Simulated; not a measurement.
# OH on AlNi (100), part 3 of 4

The task, for AlNi: prepare the clean (100) slab, then compare the adsorption sites of OH.

DFT PBE+D3(BJ), scalar-relativistic, plane waves, PAW. Earlier steps stand in the parts before.

### Step 5. Start: OH, bridge (Al-Al)

input.yaml reads:

```yaml
crystal:
  lattice:
    - [5.714846009, 0.0, 0.0]
    - [0.0, 5.714846009, 0.0]
    - [0.0, 0.0, 27.0235575113]
  atoms:
    - { symbol: Ni, position: [0.25, 0.25, 0.3145403782] }
    - { symbol: Ni, position: [0.25, 0.75, 0.3145403782] }
    - { symbol: Ni, position: [0.75, 0.25, 0.3145403782] }
    - { symbol: Ni, position: [0.75, 0.75, 0.3145403782] }
    - { symbol: Al, position: [0.0, 0.0, 0.3674094907] }
    - { symbol: Al, position: [0.0, 0.5, 0.3674094907] }
    - { symbol: Al, position: [0.5, 0.0, 0.3674094907] }
    - { symbol: Al, position: [0.5, 0.5, 0.3674094907] }
    - { symbol: Ni, position: [0.25, 0.25, 0.4202786032] }
    - { symbol: Ni, position: [0.25, 0.75, 0.4202786032] }
    - { symbol: Ni, position: [0.75, 0.25, 0.4202786032] }
    - { symbol: Ni, position: [0.75, 0.75, 0.4202786032] }
    - { symbol: Al, position: [0.0, 0.0, 0.4737101061] }
    - { symbol: Al, position: [0.0, 0.5, 0.4737101061] }
    - { symbol: Al, position: [0.5, 0.0, 0.4737101061] }
    - { symbol: Al, position: [0.5, 0.5, 0.4737101061] }
    - { symbol: Ni, position: [0.25, 0.25, 0.5285464864] }
    - { symbol: Ni, position: [0.25, 0.75, 0.5285464864] }
    - { symbol: Ni, position: [0.75, 0.25, 0.5285464864] }
    - { symbol: Ni, position: [0.75, 0.75, 0.5285464864] }
    - { symbol: Al, position: [0.0, 0.0, 0.5793398388] }
    - { symbol: Al, position: [0.0, 0.5, 0.5793398388] }
    - { symbol: Al, position: [0.5, 0.0, 0.5793398388] }
    - { symbol: Al, position: [0.5, 0.5, 0.5793398388] }
    - { symbol: O, position: [0.0, 0.25, 0.6244856343] }
    - { symbol: H, position: [0.0693105596, 0.2597511827, 0.6570498146] }
basis:
  ecutwfc: 420
kpoints:
  mp_grid: { grid: [5, 5, 1] }
hamiltonian:
  xc: pbe
  dispersion: d3bj
scf:
  occupations: { method: gaussian, width: 0.1 }
output:
  forces: true
  eigenvalues: true
  write_density: true
  write_potential: true
  elf: true
  volumetric_format: npy
relax:
  adjacent_minimum: "off"
  f_tol: 0.03
  max_steps: 70
  constraints: [{ sites: [0, 1, 2, 3, 4, 5, 6, 7, 8, 9, 10, 11] }]
efield:
  axis: 3
  dipole_correction: true
```

On the command line:

```console
$ dft run input.yaml --threads 8 --pin off --max-ram 22528MiB --backend cpu --events-out ev --progress --plain --runs-dir out
```

Standard output:

```text
Warning: RAYON_NUM_THREADS=8 ignored (pool sized by the plan → 8); use --threads N
Engine: dft, x86_64-unknown-linux-gnu
Pseudopotentials: kind: paw
Pseudopotential: Ni, paw, valence charge 18, recommended cutoff 420 eV (normal), Ni.paw
Pseudopotential: Al, paw, valence charge 3, recommended cutoff 420 eV (normal), Al.paw
Pseudopotential: O, paw, valence charge 6, recommended cutoff 420 eV (normal), O.paw
Pseudopotential: H, paw, valence charge 1, recommended cutoff 420 eV (normal), H.paw
Functional definition: PBE
  parameter kappa = 0.804
  parameter beta = 0.06672455060314922
  exchange = pbe_x(kappa = kappa, mu = beta*pi^2/3)
  correlation = pbe_c(beta = beta)
Crystal: 26 atoms, lattice volume = 882.575 Å³
Basis set: ecut = 420 eV, 17343 PW (Γ), exchange–correlation on 80×80×384 points (8 copies of the dense FFT grid, shifted against one another)
Bands: 156, of which v1, the nominal top of the filled ones, is band 130 counted from 1 (129 counted from 0)
Symmetry: 1 space group operations
Space group: P1 (ITA 1), of the structure as read, at distance tolerance 9.6e-5 Å
k-points: 13 of 25 (time reversal used)
Non-local potential: Ni, projectors of the file, l = 0: 3, l = 1: 2, l = 2: 3, l = 3: 1
Non-local potential: Al, projectors of the file, l = 0: 2, l = 1: 2, l = 2: 1
Non-local potential: O, projectors of the file, l = 0: 2, l = 1: 2, l = 2: 1
Non-local potential: H, projectors of the file, l = 0: 2, l = 1: 1
PAW form: soft (Blöchl's): semilocal exchange-correlation on the pseudo side does not see the compensation charge
PAW one-centre angular grid: Ni, 590 points (default); XC on 64 Gauss nodes
PAW one-centre angular grid: Al, 110 points (default); XC on 64 Gauss nodes
PAW one-centre angular grid: O, 110 points (default); XC on 64 Gauss nodes
PAW one-centre angular grid: H, 110 points (default); XC on 64 Gauss nodes
Initial density: superposition of atomic densities (neutral atoms: chi_scale 0, normalization atom), corrected by the library's trained network
Initial wavefunctions: pseudopotential atomic-orbital guess
Functional: x = pbe(κ = 0.804, μ = 0.2195149727645171), c = pbe(β = 0.06672455060314922)
SCF iter   1: F=—  HF=-77125.541935 eV  |F-HF|=—  |Δ(HF+E_count)|=         —  Δρ=6.69e-3  dr2=6.93e-1  ethr=1.77e-3  p=0.256 e·Å  D=5.25e-2 V/Å  ΔV_dip=-1.42 eV  dr2_dipole=8.45e-2  V_vac-E_F(+/−)=3.33/4.75 eV  ⟨swp⟩=10.2  Hψ=10414  notcnv=0  defer=41
efield: sawtooth ramp at fractional position 0.9358 (placed from the atoms, in the widest stretch of the axis that holds none; the zero of the levels goes with the place), width 0.1000; the density the first Hamiltonian is built on has a dipole p = 0.256 e·Å; the dipole correction subtracts the counter field D = 5.25e-2 V/Å, which shifts the + side's vacuum level by -1.42 eV against the − side's; the planar-averaged density in the ramp window peaks in size at 7.7e-6 e/Å³
preconditioner: auto → LDOS  [metal: Δε(μ)=0.087 eV  Ē_g=5.981 eV  σ=0.100 eV  W_gap=0.46  n_scr=150 (ndim 8)  ℏωp=16.0 eV  f_vac=0.595  D(μ)=10.48/eV (n_scr^D=48)  β→1.0]
SCF iter   2: F=—  HF=-77125.519064 eV  |F-HF|=—  |Δ(HF+E_count)|=   2.29e-2  Δρ=3.49e-3  dr2=9.49e-2  ethr=2.68e-4  p=0.288 e·Å  D=5.91e-2 V/Å  ΔV_dip=-1.60 eV  dr2_dipole=4.96e-3  V_vac-E_F(+/−)=3.06/4.66 eV  ⟨swp⟩=2.0  Hψ=2589  notcnv=0  defer=233
SCF iter   3: F=—  HF=-77125.529922 eV  |F-HF|=—  |Δ(HF+E_count)|=   1.09e-2  Δρ=3.43e-3  dr2=8.71e-2  ethr=3.67e-5  p=0.282 e·Å  D=5.78e-2 V/Å  ΔV_dip=-1.56 eV  dr2_dipole=6.93e-3  V_vac-E_F(+/−)=3.09/4.65 eV  ⟨swp⟩=2.2  Hψ=3158  notcnv=0  defer=233
SCF iter   4: F=—  HF=-77125.524848 eV  |F-HF|=—  |Δ(HF+E_count)|=   5.07e-3  Δρ=8.11e-4  dr2=8.01e-3  ethr=3.36e-5  p=0.283 e·Å  D=5.81e-2 V/Å  ΔV_dip=-1.57 eV  dr2_dipole=1.07e-3  V_vac-E_F(+/−)=3.09/4.66 eV  ⟨swp⟩=2.0  Hψ=2277  notcnv=0  defer=233
SCF iter   5: F=—  HF=-77125.525331 eV  |F-HF|=—  |Δ(HF+E_count)|=   4.83e-4  Δρ=3.49e-4  dr2=7.94e-4  ethr=3.09e-6  p=0.284 e·Å  D=5.82e-2 V/Å  ΔV_dip=-1.57 eV  dr2_dipole=7.94e-5  V_vac-E_F(+/−)=3.08/4.66 eV  ⟨swp⟩=2.0  Hψ=2845  notcnv=0  defer=218
SCF iter   6: F=—  HF=-77125.525419 eV  |F-HF|=—  |Δ(HF+E_count)|=   8.77e-5  Δρ=8.32e-5  dr2=9.42e-5  ethr=3.06e-7  p=0.284 e·Å  D=5.82e-2 V/Å  ΔV_dip=-1.57 eV  dr2_dipole=1.77e-5  V_vac-E_F(+/−)=3.08/4.66 eV  ⟨swp⟩=2.0  Hψ=2674  notcnv=0  defer=172
SCF iter   7: F=-77125.525506 eV  HF=-77125.525498 eV  |F-HF|=8.76e-6  |Δ(HF+E_count)|=   7.92e-5  Δρ=4.01e-5  dr2=1.82e-5  ethr=8.69e-9  p=0.284 e·Å  D=5.82e-2 V/Å  ΔV_dip=-1.57 eV  dr2_dipole=3.15e-6  V_vac-E_F(+/−)=3.09/4.66 eV  ⟨swp⟩=29.5  Hψ=24908  notcnv=0
SCF 1 converged in 7 iterations: F = -77125.525506 eV  dr2 = 1.82e-5
relax step   1: F+E_penalty+E_count = -77125.52550644 eV  Δ(F+E_penalty+E_count) = +0.000e0 eV  max|allowed force component| = 1.128e0 eV/Å  Δτ_max = 0.0000 Å  (7 SCF iters, dr2 threshold 2.25e-5 eV, accepted)
[... from here on, the SCF cycles and remarks between the steps are left out ...]
relax step   2: F+E_penalty+E_count = -77125.75188815 eV  Δ(F+E_penalty+E_count) = -2.264e-1 eV  max|allowed force component| = 1.345e0 eV/Å  Δτ_max = 0.1788 Å  (7 SCF iters, dr2 threshold 7.95e-5 eV, accepted)
relax step   3: F+E_penalty+E_count = -77125.65333991 eV  Δ(F+E_penalty+E_count) = +9.855e-2 eV  max|allowed force component| = 2.442e0 eV/Å  Δτ_max = 0.2000 Å  (7 SCF iters, dr2 threshold 1.00e-4 eV, rejected (line search))
relax step   4: F+E_penalty+E_count = -77125.85813636 eV  Δ(F+E_penalty+E_count) = -1.062e-1 eV  max|allowed force component| = 5.670e-1 eV/Å  Δτ_max = 0.0982 Å  (12 SCF iters, accepted)
relax step   5: F+E_penalty+E_count = -77125.88750510 eV  Δ(F+E_penalty+E_count) = -2.937e-2 eV  max|allowed force component| = 1.411e-1 eV/Å  Δτ_max = 0.0965 Å  (5 SCF iters, dr2 threshold 5.71e-5 eV, accepted)
relax step   6: F+E_penalty+E_count = -77125.89726718 eV  Δ(F+E_penalty+E_count) = -9.762e-3 eV  max|allowed force component| = 8.233e-2 eV/Å  Δτ_max = 0.1248 Å  (10 SCF iters, dr2 threshold 1.24e-6 eV, accepted)
relax step   7: F+E_penalty+E_count = -77125.89973196 eV  Δ(F+E_penalty+E_count) = -2.465e-3 eV  max|allowed force component| = 5.603e-2 eV/Å  Δτ_max = 0.0852 Å  (9 SCF iters, accepted)
relax step   8: F+E_penalty+E_count = -77125.90033568 eV  Δ(F+E_penalty+E_count) = -6.037e-4 eV  max|allowed force component| = 2.736e-2 eV/Å  Δτ_max = 0.0133 Å  (6 SCF iters, dr2 threshold 1.07e-6 eV, accepted)
relax step   9: F+E_penalty+E_count = -77125.90033611 eV  Δ(F+E_penalty+E_count) = -4.311e-7 eV  max|allowed force component| = 2.732e-2 eV/Å  Δτ_max = 0.0000 Å  (4 SCF iters, accepted)
WARN: The input density's exchange-correlation potential varies sharply where the density is thin. Do not read a vacuum level from v_tot or v_xc, or from such a field of the output density. On a cell that repeats whose density bears no net charge and no dipole along the vacuum's axis use v_es (v_loc + v_h of the components); under efield.dipole_correction with no amplitude use v_es + v_field, which holds any external_charges[].barrier, or the levels of the report's work_function block, which leave it out; under a non-zero efield.amplitude the vacuum is tilted and has no level; on a cell that repeats and bears such a dipole with no correction it is tilted too, and efield.dipole_correction with no amplitude gives each side of its ramp a level where efield: is served; in a cell that repeats whose density bears a net charge (total_charge, or a fill off its count) it is curved and has none; of a slab under crystal.periodic whose density bears no net charge use v_es, which has a level on each side, short of where the two are joined; of another it falls or rises all the way out and has none; of a slab beside external_charges read slab_vacuum_level instead, which it has where they leave it neutral. The grid or the basis barely resolves most such structure, and the values can differ between equally converged runs; as a rule a tighter scf.convergence.dr2_threshold does not remove it. Where the density itself ripples (under the LDA too) a higher basis.ecutwfc lessens it. The files hold the spikes' plane waves up to the density's cutoff. Files: v_tot and the like, and their columns of v_z.tsv (output.write_potential); v_xc and the like, and their columns of v_comp_z.tsv (output.write_potential_components); where files of the output density stand in their place, no point of their own thin density is over the threshold below, and this is of outcome.potential() and, of a run that writes arrays (npy), the arrays of these names. Measured: with its Gaussian average of σ = 0.25 Å subtracted twice, the exchange-correlation potential is over 0.1 eV at 2 of the grid points where the equally averaged density (valence and model cores) is under 1e-3 e/Å³, and 0.117 eV at the most among them, at an averaged density of 1.1e-7 e/Å³. See output.write_potential in the manual, Limitations
SCF converged after 4 iterations
Free energy (F): -77125.900336 eV
Harris-Foulkes:  -77125.900336 eV  (|F-HF|=1.49e-8)
Internal energy: -77125.841605 eV  (E = F + TS)
E sigma→0 (E₀):  -77125.870970 eV
Entropy (-TS):   -0.058731 eV (-2.259 meV/atom)
Fermi energy:    1.926243 eV
Dipole field:    D = 0.035919 V/Å  (p = 0.175193 e·Å, saw-weighted, corrected)
Work function:   Φ+ = 3.6896 eV   Φ− = 4.6603 eV
Levels:          The Fermi level and band energies are counted from a zero that moves with the ramp; work functions are not
--- Per-component energies (eV) ---
  E_band       = -7069.075843
  E_kinetic    = 3904.519703
  E_local      = -432425.467717  (includes V_loc(G=0)·N_el)
  E_nonlocal   = 7840.985404
  E_hartree    = 210925.319992
  E_xc         = -1582.570449
  E_vxc        = -1772.012439  (∫ρ·V_xc dr)
  E_paw        = -25376.013267  (= ΣΔE_a)
  E_vpaw       = -6480.742996  (= ΣTr[D̂ρ^β])
  E_aug_tail   = 0.006767  (compensation charges beyond the density's cutoff)
  E_efield     = 0.003146  (sawtooth field / dipole correction)
  E_vefield    = 12.979173  (∫n·V_field dr)
  E_ewald      = 159595.595213
  E_disp       = -8.220398  (pairwise vdW)
  E_smearing   = -0.058731  (= −TS)
  E_closure    = 0.000000  (closes the sum)
  Σ components = -77125.900336   (vs F -77125.900336, Δ=0.00e0)
--- Forces (eV/Å), atoms counted from 1 ---
  atom   1  Ni     0.00291640    -0.00000563     0.60430158
  atom   2  Ni    -0.01540512    -0.00000183     0.53495272
  atom   3  Ni    -0.00323291    -0.00000200     0.59610318
  atom   4  Ni     0.01505202     0.00000238     0.52781481
  atom   5  Al     0.00091704     0.02440136    -0.88847128
  atom   6  Al     0.00092274    -0.02441574    -0.88845926
  atom   7  Al    -0.00103317     0.03352903    -0.87631540
  atom   8  Al    -0.00104424    -0.03354007    -0.87629848
  atom   9  Ni    -0.01023138     0.00005707     0.34962380
  atom  10  Ni     0.05612944    -0.00011250     0.24884944
  atom  11  Ni     0.01243187    -0.00012478     0.40408381
  atom  12  Ni    -0.05443423     0.00004504     0.26627986
  atom  13  Al     0.00422560     0.00258095    -0.00058451
  atom  14  Al     0.00413827    -0.00256433    -0.00069383
  atom  15  Al    -0.00462806     0.00076862    -0.00329290
  atom  16  Al    -0.00470120    -0.00055293    -0.00361411
  atom  17  Ni    -0.00143274    -0.00066221     0.01114761
  atom  18  Ni    -0.00450657     0.00097506     0.00273649
  atom  19  Ni    -0.00408452     0.00037311    -0.00204812
  atom  20  Ni    -0.00048007     0.00000010    -0.00305196
  atom  21  Al     0.01569549    -0.00529355    -0.00429631
  atom  22  Al     0.01650570     0.00648338    -0.00635861
  atom  23  Al    -0.01191012    -0.00609996    -0.00073405
  atom  24  Al    -0.01160216     0.00597060    -0.00091051
  atom  25  O     -0.02732240    -0.00227007    -0.00443297
  atom  26  H      0.02711663     0.00045862     0.01362615
  max |Σ_I F_I| component: 4.28e-5 eV/Å
--- Band table (eV; the first three rows and the last of 13) ---
  k-point 0: bands = ["-101.5025", "-101.4869", "-101.4701", "-101.4197", "-101.4036", "-101.4018", "-101.3718", "-101.3660", "-100.5927", "-100.5905", "-100.5895", "-100.5866", "-61.9271", "-61.9245", "-61.9132", "-61.9070", "-61.9055", "-61.9002", "-61.8784", "-61.8735", "-61.8644", "-61.8581", "-61.8478", "-61.8450", "-61.8418", "-61.8376", "-61.8331", "-61.8156", "-61.8075", "-61.8021", "-61.7951", "-61.7831", "-61.7700", "-61.7671", "-61.7540", "-61.7461", "-61.0286", "-61.0267", "-61.0239", "-61.0220", "-61.0165", "-61.0154", "-61.0137", "-61.0109", "-60.9935", "-60.9920", "-60.9895", "-60.9872", "-19.5709", "-8.9082", "-7.8121", "-7.0878", "-5.5965", "-4.9194", "-4.7156", "-4.5335", "-4.5314", "-4.4635", "-3.9818", "-3.7507", "-3.7366", "-3.3631", "-3.2579", "-3.2241", "-3.1502", "-2.7969", "-2.6259", "-2.5292", "-2.0105", "-2.0082", "-1.6998", "-1.5917", "-1.5112", "-1.4505", "-1.4122", "-1.2870", "-1.0526", "-1.0411", "-0.9527", "-0.9217", "-0.8270", "-0.8046", "-0.8041", "-0.7489", "-0.7205", "-0.5495", "-0.4499", "-0.3837", "-0.3325", "-0.2875", "-0.2525", "-0.2448", "-0.2087", "-0.1790", "-0.0726", "-0.0648", "-0.0388", "-0.0353", "-0.0330", "-0.0207", "0.0834", "0.0900", "0.1277", "0.1316", "0.2342", "0.2795", "0.3463", "0.4311", "0.6182", "0.6540", "0.8337", "0.8341", "0.8822", "0.9360", "1.0364", "1.0365", "1.0417", "1.0701", "1.1402", "1.1404", "1.1584", "1.1627", "1.1669", "1.1718", "1.2237", "1.2658", "1.3446", "1.3763", "1.7365", "1.7379", "1.7741", "1.9360", "1.9802", "2.5888", "2.7499", "3.2916", "3.5332", "3.9243", "4.0201", "4.0273", "4.2629", "4.3763", "4.4572", "4.5722", "4.8166", "4.9849", "5.4017", "5.5107", "5.5381", "5.5641", "5.7834", "5.7942", "5.9686", "6.1129", "6.7052", "6.9095"]
[... 3 lines left out ...]
--- Relaxed structure (9 steps of the walk, 8 accepted, 0 SCFs on fresh bases) ---
  F+E_penalty+E_count = -77125.90033611 eV   max|allowed force component| = 2.732e-2 eV/Å
  atoms:
    - { symbol: Ni, position: [0.25, 0.25, 0.3145403782] }
    - { symbol: Ni, position: [0.25, 0.75, 0.3145403782] }
    - { symbol: Ni, position: [0.75, 0.25, 0.3145403782] }
    - { symbol: Ni, position: [0.75, 0.75, 0.3145403782] }
    - { symbol: Al, position: [0.0, 0.0, 0.3674094907] }
    - { symbol: Al, position: [0.0, 0.5, 0.3674094907] }
    - { symbol: Al, position: [0.5, 0.0, 0.3674094907] }
    - { symbol: Al, position: [0.5, 0.5, 0.3674094907] }
    - { symbol: Ni, position: [0.25, 0.25, 0.42027860320000004] }
    - { symbol: Ni, position: [0.25, 0.75, 0.42027860320000004] }
    - { symbol: Ni, position: [0.75, 0.25, 0.42027860320000004] }
    - { symbol: Ni, position: [0.75, 0.75, 0.42027860320000004] }
    - { symbol: Al, position: [-0.00011462806458599171, -0.006303670788658634, 0.47332120437603603] }
    - { symbol: Al, position: [-0.00012446186730070275, 0.5063014923518656, 0.4733214583512626] }
    - { symbol: Al, position: [0.500101902930148, -0.005331003912715139, 0.47388451615657434] }
    - { symbol: Al, position: [0.5001148146455594, 0.5053240931755014, 0.4738849898236218] }
    - { symbol: Ni, position: [0.24479002050994095, 0.2500244742425531, 0.5230766548281762] }
    - { symbol: Ni, position: [0.24597875023213148, 0.7499596773460717, 0.533807691027032] }
    - { symbol: Ni, position: [0.7556613913678497, 0.24998160639692982, 0.5238541384250859] }
    - { symbol: Ni, position: [0.7529083434839208, 0.7500066072574403, 0.5337951090542576] }
    - { symbol: Al, position: [-0.0015646658411754648, 0.014858185209726484, 0.5804947015881872] }
    - { symbol: Al, position: [-0.0016139957793159575, 0.4851523204581297, 0.5805025846917192] }
    - { symbol: Al, position: [0.4999255962234969, 0.014438357300528016, 0.5783153189944497] }
    - { symbol: Al, position: [0.49993317324236464, 0.48555154083692503, 0.5783172754433992] }
    - { symbol: O, position: [0.0014836158230185064, 0.25006043030876673, 0.6321518582593803] }
    - { symbol: H, position: [0.15228338518051773, 0.2500237566291857, 0.6494479134972876] }
```

Wall time 3.9 min (8 threads of Intel Xeon Platinum 8488C (Sapphire Rapids), shared host); peak memory 5.2 GiB.

Step by step:

```
step  E - E(step 1) (eV/cell)  largest force component (eV/Å)
   1                   0.0000                          1.1279
   2                  -0.2264                          1.3450
   3                  -0.1278                          2.4419
   4                  -0.3326                          0.5670
   5                  -0.3620                          0.1411
   6                  -0.3718                          0.0823
   7                  -0.3742                          0.0560
   8                  -0.3748                          0.0274
   9                  -0.3748                          0.0273
```

Step 1 is the start. Step 3 was tried and not accepted.

From the log: work function 3.69 eV (top face), 4.66 eV (bottom face); dipole along +c 0.175 e·Å per cell.

Density in a lattice plane of the grid's cell (edges 5.71 and 27.02 Å, at 0.250 of the third edge), which holds Ni and O and H.

Ten even steps from ' ' (0.00 e/Å³) to '@' (3.89 e/Å³):
```
            
            
            
            
            
            
%%--        
..          
  ::..  ::::
  --::  ::::
  ....  ....
  ==++  ++==
            
  @@@@  @@@@
            
            
            
            
            
            
```
Columns run along the first of these edges and rows up along the second, over one cell in 6 and 20 even steps from the bottom left corner. Atoms in the plane (fractional): Ni at (0.25, 0.31), Ni at (0.75, 0.31), Ni at (0.25, 0.42), Ni at (0.75, 0.42), Ni at (0.24, 0.52), Ni at (0.76, 0.52), O at (0.00, 0.63), H at (0.15, 0.65).

ELF in the same plane.

Values, 12 rows by 6 columns:
```
0.00 0.00 0.00 0.00 0.00 0.00
0.00 0.00 0.00 0.00 0.00 0.00
0.00 0.00 0.00 0.00 0.00 0.00
0.65 0.89 0.08 0.32 0.02 0.49
0.28 0.22 0.47 0.75 0.49 0.27
0.42 0.22 0.20 0.43 0.20 0.22
0.35 0.36 0.36 0.33 0.36 0.36
0.41 0.26 0.26 0.40 0.26 0.26
0.10 0.08 0.08 0.11 0.08 0.08
0.00 0.00 0.00 0.00 0.00 0.00
0.00 0.00 0.00 0.00 0.00 0.00
0.00 0.00 0.00 0.00 0.00 0.00
```
Columns run along the first of these edges and rows up along the second, over one cell in 6 and 12 even steps from the bottom left corner. Atoms in the plane (fractional): Ni at (0.25, 0.31), Ni at (0.75, 0.31), Ni at (0.25, 0.42), Ni at (0.75, 0.42), Ni at (0.24, 0.52), Ni at (0.76, 0.52), O at (0.00, 0.63), H at (0.15, 0.65).

Both are smooth fields of the valence electrons: close to the nuclei they are not physical.

Outside the cores ELF peaks at 0.98 at H; 0.89 beside O, off the lines to its neighbours, 0.7 Å from O; 0.87 on the O–Al line, 0.7 Å from O.

[end of part 3 of 4]
